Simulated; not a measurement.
# C2H8GaN: single points with varied inputs, part 2 of 2

Gaussian basis; the settings change from run to run. Earlier steps stand in the parts before.

## Step 7: wB97X/def2-SVPD

Options: unrestricted orbitals.

Input file in.yaml:

```yaml
crystal:
  periodic: [false, false, false]
  atoms:
    - {symbol: C, position_ang: [-1.106951, 0.972234, 0.457480]}
    - {symbol: C, position_ang: [0.057864, 0.438175, -0.338997]}
    - {symbol: N, position_ang: [1.233648, 0.264825, 0.537102]}
    - {symbol: Ga, position_ang: [0.053674, -1.447439, -0.925269]}
    - {symbol: H, position_ang: [-1.966365, 1.151714, -0.192210]}
    - {symbol: H, position_ang: [-0.845785, 1.911663, 0.957491]}
    - {symbol: H, position_ang: [-1.425209, 0.261949, 1.227448]}
    - {symbol: H, position_ang: [0.341793, 1.144971, -1.119677]}
    - {symbol: H, position_ang: [2.104322, 0.064229, 0.064401]}
    - {symbol: H, position_ang: [1.089957, -0.361357, 1.319680]}
    - {symbol: H, position_ang: [1.043726, -1.909220, -2.058073]}
    - {symbol: H, position_ang: [-0.580664, -2.491754, 0.070615]}
basis:
  gaussian: {orbitals: def2-SVPD}
magnetization: {spin_polarized: true, initial_magnetization: 0}
hamiltonian: {xc: {name: wB97X}}
```

On the command line:

```
$ dft run in.yaml --threads 2 --pin off --events-out ev --progress --plain --max-ram 32768MiB --backend cpu
```

Log (excerpt; [...] marks lines left out):

```text
Functional definition: wB97X
  name "wB97X"
  cite "Chai & Head-Gordon, J. Chem. Phys. 128, 084106 (2008) doi:10.1063/1.2834918"
  cite "Becke, J. Chem. Phys. 107, 8554 (1997) doi:10.1063/1.475007"
[...]
  # The coefficients of nought are those of the uniform gas.
[...]
      + exact_x_lr(omega)
[...]
      + integral(e_c_pw_opposite_spin*poly(b97_u_opposite, 1, cos1, cos2, cos3, cos4))
1470 factors; their error is unknown
560 factors; integrals over basis functions are off by at most 6.1e-6 eV
[...]
mean field -56062.93783072 eV, -2060.2749644550 hartree, gradient 5.7e-5 eV, S^2 0.000000; 0 other end points of the search recorded, 0 dependent functions left out
reference -56062.93779006 eV, -2060.2749629606 hartree; 29, 29 occupied and 133, 133 virtual orbitals, 1470 factors
Total energy: -56062.93779006 eV, -2060.2749629606 hartree
```

Wall time 17 s (2 threads of AMD EPYC 7R13, shared host); peak memory 0.88 GiB.

⟨S²⟩ 0.000.

## Step 8: B97M-V/cc-pVTZ

Set apart from the defaults: charge +1, multiplicity 2, high accuracy, the search for lower states set to light.

Edit in.yaml of step 7 so:

```diff
@@ -16,4 +16,8 @@
 basis:
-  gaussian: {orbitals: def2-SVPD}
-magnetization: {spin_polarized: true, initial_magnetization: 0}
-hamiltonian: {xc: {name: wB97X}}
+  gaussian: {orbitals: cc-pVTZ}
+total_charge: 1
+magnetization: {spin_polarized: true, initial_magnetization: 1}
+hamiltonian: {xc: {name: B97M-V}}
+accuracy: high
+scf: {lower_state_search: light}
+output: {forces: true}
```

Same command.

Log (excerpt; [...] marks lines left out):

```text
Functional definition: B97M-V
  name "B97M-V"
  cite "Mardirossian & Head-Gordon, J. Chem. Phys. 142, 074111 (2015) doi:10.1063/1.4907719"
  cite "Becke, J. Chem. Phys. 107, 8554 (1997) doi:10.1063/1.475007"
  cite "Vydrov & Van Voorhis, J. Chem. Phys. 133, 244103 (2010) doi:10.1063/1.3521275"
  # Of w^i u^j: cxij and so on, Table III.
[...]
  gx(w, u) = cx00 + cx01*u + cx02*u^2 + (cx10 + cx11*u)*w
  gss(w, u) = css00 + css02*u^2 + css10*w + (css32*w^3 + css42*w^4)*u^2
  gos(w, u) = cos00 + cos01*u + cos03*u^3 + cos10*w + cos32*w^3*u^2
[...]
      + integral(e_c_pw_mod_opposite_spin*gos(b97_w_opposite, b97_u_opposite)) + vv10(b, c)
4411 factors; integrals over basis functions are off by at most 4.6e-9 eV
[...]
mean field -56055.73372960 eV, -2060.0102186217 hartree, gradient 3.2e-8 eV, S^2 0.754486; 1 other end points of the search recorded, 0 dependent functions left out
[...]
Atom 2 at     1.233648     0.264825     0.537102 Å, force    -1.585447    -1.105842    -1.829050 eV/Å
Atom 3 at     0.053674    -1.447439    -0.925269 Å, force     0.237608    -2.652285    -0.596018 eV/Å
Atom 4 at    -1.966365     1.151714    -0.192210 Å, force     0.241502    -0.012804     0.176699 eV/Å
Atom 5 at    -0.845785     1.911663     0.957491 Å, force     0.111990    -0.237853    -0.290609 eV/Å
Atom 6 at    -1.425209     0.261949     1.227448 Å, force     0.039154     0.228322    -0.102602 eV/Å
Atom 7 at     0.341793     1.144971    -1.119677 Å, force     0.021727    -0.597405    -0.385709 eV/Å
Atom 8 at     2.104322     0.064229     0.064401 Å, force     0.241873     0.345440     0.094312 eV/Å
Atom 9 at     1.089957    -0.361357     1.319680 Å, force     0.047618     0.411023     0.406371 eV/Å
Atom 10 at     1.043726    -1.909220    -2.058073 Å, force    -0.233247     0.521500     0.007170 eV/Å
Atom 11 at    -0.580664    -2.491754     0.070615 Å, force    -0.178485     0.533773    -0.049661 eV/Å
Dipole moment:     0.231922     0.458850     0.257942 e Å
```

Wall time 2 min (2 threads of AMD EPYC 7R13, shared host); peak memory 2.5 GiB.

Largest force 4.692 eV/Å, ⟨S²⟩ 0.754.

## Step 9: r2SCAN0/6-31G

This run has multiplicity 3, restricted open-shell orbitals, atoms shaken by 0.03 Å, high accuracy.

Input file in.yaml:

```yaml
crystal:
  periodic: [false, false, false]
  atoms:
    - {symbol: C, position_ang: [-1.102771, 1.000318, 0.430257]}
    - {symbol: C, position_ang: [0.037359, 0.409765, -0.377338]}
    - {symbol: N, position_ang: [1.225547, 0.282324, 0.556705]}
    - {symbol: Ga, position_ang: [0.057635, -1.490792, -0.922854]}
    - {symbol: H, position_ang: [-1.939948, 1.123589, -0.197862]}
    - {symbol: H, position_ang: [-0.767052, 1.934105, 0.971812]}
    - {symbol: H, position_ang: [-1.424963, 0.263993, 1.216102]}
    - {symbol: H, position_ang: [0.345336, 1.129177, -1.089596]}
    - {symbol: H, position_ang: [2.105146, 0.080060, 0.090678]}
    - {symbol: H, position_ang: [1.060904, -0.390472, 1.353354]}
    - {symbol: H, position_ang: [1.007647, -1.905265, -2.041672]}
    - {symbol: H, position_ang: [-0.609783, -2.434706, 0.046399]}
basis:
  gaussian: {orbitals: 6-31G}
magnetization: {spin_polarized: false, initial_magnetization: 2}
hamiltonian: {xc: {name: r2SCAN0}}
accuracy: high
output: {forces: true}
```

Launched as before.

Log (excerpt; [...] marks lines left out):

```text
Functional definition: r2SCAN0
  name "r2SCAN0"
  cite "Bursch, Neugebauer, Ehlert & Grimme, J. Chem. Phys. 156, 134105 (2022) doi:10.1063/5.0086040"
  cite "Furness, Kaplan, Ning, Perdew & Sun, J. Phys. Chem. Lett. 11, 8208 (2020) doi:10.1021/acs.jpclett.0c02405"
  cite "Furness, Kaplan, Ning, Perdew & Sun, J. Phys. Chem. Lett. 11, 9248 (2020) doi:10.1021/acs.jpclett.0c03077"
  parent r2scan
[...]
1758 factors; integrals over basis functions are off by at most 2.2e-8 eV
[...]
mean field -56053.95299883 eV, -2059.9447779731 hartree, gradient 2.9e-8 eV, S^2 2.000000; 0 other end points of the search recorded, 0 dependent functions left out
[...]
reference -56053.95300316 eV, -2059.9447781323 hartree; 30, 28 occupied and 42, 44 virtual orbitals, 1758 factors
Total energy: -56053.95300316 eV, -2059.9447781323 hartree
[...]
Atom 2 at     1.225547     0.282324     0.556705 Å, force    -1.642710    -1.143702    -0.381151 eV/Å
Atom 3 at     0.057635    -1.490792    -0.922854 Å, force    -0.641835    -2.087219    -1.458518 eV/Å
Atom 4 at    -1.939948     1.123589    -0.197862 Å, force    -1.056668     0.648864    -0.650366 eV/Å
Atom 5 at    -0.767052     1.934105     0.971812 Å, force    -0.513600    -0.907415    -0.943908 eV/Å
Atom 6 at    -1.424963     0.263993     1.216102 Å, force     0.230982     0.690822    -0.533653 eV/Å
Atom 7 at     0.345336     1.129177    -1.089596 Å, force     0.307736     0.114171    -1.673892 eV/Å
Atom 8 at     2.105146     0.080060     0.090678 Å, force     0.138957     0.206794     0.057509 eV/Å
Atom 9 at     1.060904    -0.390472     1.353354 Å, force     0.229794     1.218298    -0.847500 eV/Å
Atom 10 at     1.007647    -1.905265    -2.041672 Å, force     0.303717     0.355977    -0.338705 eV/Å
Atom 11 at    -0.609783    -2.434706     0.046399 Å, force    -0.448374    -0.055778     0.655297 eV/Å
Dipole moment:     0.330796     0.902854     0.605798 e Å
```

Run time: 17 s. Hardware: 2 threads of AMD EPYC 7R13, shared host; peak memory 0.58 GiB.

Largest force 5.541 eV/Å, dipole 5.46 D.

## Step 10: B3LYP/ANO-RCC-VTZP

Options: charge -1, multiplicity 2.

Input file in.yaml:

```yaml
crystal:
  periodic: [false, false, false]
  atoms:
    - {symbol: C, position_ang: [-1.106951, 0.972234, 0.457480]}
    - {symbol: C, position_ang: [0.057864, 0.438175, -0.338997]}
    - {symbol: N, position_ang: [1.233648, 0.264825, 0.537102]}
    - {symbol: Ga, position_ang: [0.053674, -1.447439, -0.925269]}
    - {symbol: H, position_ang: [-1.966365, 1.151714, -0.192210]}
    - {symbol: H, position_ang: [-0.845785, 1.911663, 0.957491]}
    - {symbol: H, position_ang: [-1.425209, 0.261949, 1.227448]}
    - {symbol: H, position_ang: [0.341793, 1.144971, -1.119677]}
    - {symbol: H, position_ang: [2.104322, 0.064229, 0.064401]}
    - {symbol: H, position_ang: [1.089957, -0.361357, 1.319680]}
    - {symbol: H, position_ang: [1.043726, -1.909220, -2.058073]}
    - {symbol: H, position_ang: [-0.580664, -2.491754, 0.070615]}
basis:
  gaussian: {orbitals: ANO-RCC-VTZP}
total_charge: -1
magnetization: {spin_polarized: true, initial_magnetization: 1}
hamiltonian: {xc: {name: B3LYP}}
output: {forces: true}
```

Same command.

Log (excerpt; [...] marks lines left out):

```text
Functional definition: B3LYP
  name "B3LYP"
  cite "Stephens, Devlin, Chabalowski & Frisch, J. Phys. Chem. 98, 11623 (1994) doi:10.1021/j100096a001"
  cite "Becke, Phys. Rev. A 38, 3098 (1988) doi:10.1103/PhysRevA.38.3098"
  cite "Lee, Yang & Parr, Phys. Rev. B 37, 785 (1988) doi:10.1103/PhysRevB.37.785"
  cite "Vosko, Wilk & Nusair, Can. J. Phys. 58, 1200 (1980) doi:10.1139/p80-159"
[...]
1645 factors; their error is unknown
[...]
mean field -56594.36392850 eV, -2079.8045133347 hartree, gradient 7.9e-6 eV, S^2 0.752502; 7 other end points of the search recorded, 0 dependent functions left out
[...]
reference -56594.36421117 eV, -2079.8045237227 hartree; 30, 29 occupied and 215, 216 virtual orbitals, 1645 factors
Total energy: -56594.36421117 eV, -2079.8045237227 hartree
Relativity: scalar
[...]
Atom 2 at     1.233648     0.264825     0.537102 Å, force     0.685216     1.316211     0.936505 eV/Å
Atom 3 at     0.053674    -1.447439    -0.925269 Å, force    -0.843786    -0.606665    -0.877489 eV/Å
Atom 4 at    -1.966365     1.151714    -0.192210 Å, force     0.031804    -0.034349     0.031657 eV/Å
Atom 5 at    -0.845785     1.911663     0.957491 Å, force     0.012724     0.055150     0.073583 eV/Å
Atom 6 at    -1.425209     0.261949     1.227448 Å, force     0.025028     0.033186    -0.026722 eV/Å
Atom 7 at     0.341793     1.144971    -1.119677 Å, force    -0.070254    -0.025923    -0.013210 eV/Å
Atom 8 at     2.104322     0.064229     0.064401 Å, force    -0.153544    -0.232731     0.050841 eV/Å
Atom 9 at     1.089957    -0.361357     1.319680 Å, force     0.092939    -0.163002    -0.210491 eV/Å
Atom 10 at     1.043726    -1.909220    -2.058073 Å, force     0.093150     0.016359     0.086370 eV/Å
Atom 11 at    -0.580664    -2.491754     0.070615 Å, force     0.101503     0.008392     0.076452 eV/Å
Dipole moment:    -0.420819     0.253299    -0.114175 e Å
```

Wall time 41 s (2 threads of AMD EPYC 7R13, shared host); peak memory 1.4 GiB.

Largest force 1.755 eV/Å, ⟨S²⟩ 0.753.

## Step 11: The runs in one table

| level | charge | multiplicity | geometry | functions | energy (eV) | time |
| --- | --- | --- | --- | --- | --- | --- |
| SPW92/def2-SVP | 0 | 1 | relaxed | 114 | -55946.395 | 1.9 s |
| PBE/def2-SVPD | 0 | 3 | relaxed, point charge | 162 | -56046.882 | 21 s |
| PBE-QIDH/def2-mTZVP | 0 | 1 | relaxed | 117 | -56049.843 | 3.6 s |
| r2SCAN50/6-31G | 0 | 3 | shaken | 72 | -56050.671 | 7.5 s |
| CAM-B3LYP/def2-TZVPP | 0 | 1 | relaxed | 253 | -56074.596 | 9 s |
| wB97X/def2-SVPD | 0 | 1 | relaxed | 162 | -56062.938 | 17 s |
| B97M-V/cc-pVTZ | 1 | 2 | relaxed | 245 | -56055.734 | 2 min |
| r2SCAN0/6-31G | 0 | 3 | shaken | 72 | -56053.953 | 17 s |
| B3LYP/ANO-RCC-VTZP | -1 | 2 | relaxed | 245 | -56594.364 | 41 s |

## Step 12: Summary of results

The summary covers parts 1 to 2.

| quantity | value |
| --- | --- |
| runs | 9 |
| quickest | SPW92/def2-SVP, 1.9 s |
| slowest | B97M-V/cc-pVTZ, 2 min |
| spread of total energies, same state and geometry | 128.2 eV |
| dipole, same state and geometry | 0.39 to 1.13 D |

In words: Run time spans a factor of 65, from SPW92/def2-SVP to B97M-V/cc-pVTZ. The jobs differ in tasks and options as well as level. Total energies at one charge and spin differ by 128 eV between levels, so only differences within one level mean anything. At the PBE0-D4/def2-TZVP geometry and in the same state, runs without warnings or point charges leave forces up to 1.18 eV/Å (SPW92/def2-SVP).
